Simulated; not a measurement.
# Li2Pt (P6/mmm): convergence test of the plane-wave cutoff, by script

How high a cutoff does Li2Pt (P6/mmm) need? The task is a convergence test of the plane-wave cutoff, for Li2Pt (P6/mmm).

Program: an electronic-structure code through its Python package. Level of theory: DFT PBEsol, plane waves, PAW. These are calculated values, not measurements.

## (1) The system

It takes space group P6/mmm (No. 191, hexagonal). The conventional cell has a = 4.186 Å, b = 4.186 Å, c = 2.661 Å, α = 90.00°, β = 90.00°, γ = 120.00°. Li (site symmetry -6m2) has 5 Li at 2.42 to 2.66 Å and 6 Pt at 2.76 Å as nearest neighbours. Around Pt (site symmetry 6/mmm) lie 2 Pt at 2.66 Å and 12 Li at 2.76 Å.

No structure file is read: the coordinates are typed or built in the script.

## (2) The script

ecut_li2pt.py reads:

```python
# -*- coding: utf-8 -*-
"""Cutoff test for Li2Pt."""

import dft as az
import matplotlib.pyplot as plt

FUNCTIONAL = "pbesol"
KMESH = (5, 5, 7)
OCCUPATIONS = "fermi_dirac"
MIXING_BETA = 0.3
SCF_TOL = 1e-08

lattice = az.Lattice.of(
    (4.186, 0.0, 0.0),
    (-2.093, 3.62518, 0.0),
    (0.0, 0.0, 2.661),
)
sites = [
    ("Li", (1 / 3, 2 / 3, 0.5)),
    ("Li", (2 / 3, 1 / 3, 0.5)),
    ("Pt", (0.0, 0.0, 0.0)),
]
xtal = az.Crystal(lattice=lattice)
for symbol, position in sites:
    xtal = xtal.atom(symbol, position)

setup = (
    xtal.calculation()
    .functional(FUNCTIONAL)
    .kpoints(*KMESH)
    .occupations(OCCUPATIONS, width=100 * az.meV)
    .mixing("anderson", beta=MIXING_BETA)
    .eigensolver("davidson")
    .initial_density(normalization="cell")
    .scf(tolerance=SCF_TOL, lower_state_search="off")
)

rows = []
for value in [250, 325, 400, 475, 550, 625]:
    r = setup.basis(value).run(threads=1, pin="off").report
    rows.append((value, r["free_energy_ev"] / len(r["lattice"]["sites"]), r["n_iterations"], r["n_pw"]))

print(" cutoff (eV)   F/atom (eV)    iterations   plane waves")
for row in rows:
    print(f"{str(row[0]):>12s}  {row[1]:12.5f}  {row[2]:12d}  {row[3]:12d}")

# the last row is the reference
for row in rows[:-1]:
    shift = 1000 * (row[1] - rows[-1][1])
    print(f"{row[0]}: {shift:+.2f} meV/atom" + ("  (within 1 meV)" if abs(shift) < 1 else ""))
plt.figure(figsize=(4.5, 3))
plt.plot([str(row[0]) for row in rows], [1000 * (row[1] - rows[-1][1]) for row in rows], "o-")
plt.xlabel("cutoff (eV)")
plt.ylabel("F - F(last) (meV/atom)")
plt.tight_layout()
plt.savefig("ecut.png", dpi=100)
```

## (3) Running it

Launch:

```bash
> python ecut_li2pt.py
```

The log of the run:

```text
DeckWarning: basis.ecutwfc = 250 eV is below the records' recommended 420 eV, and the density's cutoff is lower with it unless basis.ecutrho_ratio is high enough to keep the records' density cutoff: compare with a run at a higher cutoff
DeckWarning: basis.ecutwfc = 325 eV is below the records' recommended 420 eV, and the density's cutoff is lower with it unless basis.ecutrho_ratio is high enough to keep the records' density cutoff: compare with a run at a higher cutoff
DeckWarning: basis.ecutwfc = 400 eV is below the records' recommended 420 eV, and the density's cutoff is lower with it unless basis.ecutrho_ratio is high enough to keep the records' density cutoff: compare with a run at a higher cutoff
 cutoff (eV)   F/atom (eV)    iterations   plane waves
         250   -4263.19437            11           379
         325   -4263.71939            11           511
         400   -4263.73179            11           717
         475   -4263.73239            11           939
         550   -4263.73263            11          1175
         625   -4263.73269            11          1433
250: +538.33 meV/atom
325: +13.31 meV/atom
400: +0.90 meV/atom  (within 1 meV)
475: +0.30 meV/atom  (within 1 meV)
550: +0.06 meV/atom  (within 1 meV)
```

(Warnings from the package without file and line.)

Run time: 12 s. Hardware: 1 thread of Arm Neoverse N1, shared host; peak memory 0.38 GiB.

Lines on the test bed's own set-up are left out of the output.

A comment line of the script is reworded here; the code is as run.

## (4) The engine's runs

From the records of these 6 runs:

| run | cutoff (eV) | energy from run 6 (meV/atom) | SCF cycles | CPU time (s) |
| --- | --- | --- | --- | --- |
| 1 | 250 | 538.33 | 11 | 0.9 |
| 2 | 325 | 13.31 | 11 | 0.97 |
| 3 | 400 | 0.90 | 11 | 1.3 |
| 4 | 475 | 0.30 | 11 | 1.8 |
| 5 | 550 | 0.06 | 11 | 2 |
| 6 | 625 | 0.00 | 11 | 2.3 |

Energies are free energies F = E - TS of the smeared occupations. 

## (5) What came out

| quantity | value |
| --- | --- |
| runs compared | 6 |
| last run but one, from the last | +0.06 meV/atom |
| within 5 meV/atom of the last run from | 400 |

In words: From 400 eV on it stays within 1 meV an atom of the value at 625 eV; the first row (250 eV) is off by 538.3 meV and the last but one by 0.06 meV. The energy falls steadily, as expected when plane waves are added. For a metal this k-point mesh is coarse: on a finer one energies can move by several to tens of meV an atom and pressures by half a GPa or more, differences at one mesh by less. Spin-orbit coupling, which matters for elements this heavy, is left out. Shifts are counted from the last row, which is itself no proven limit.
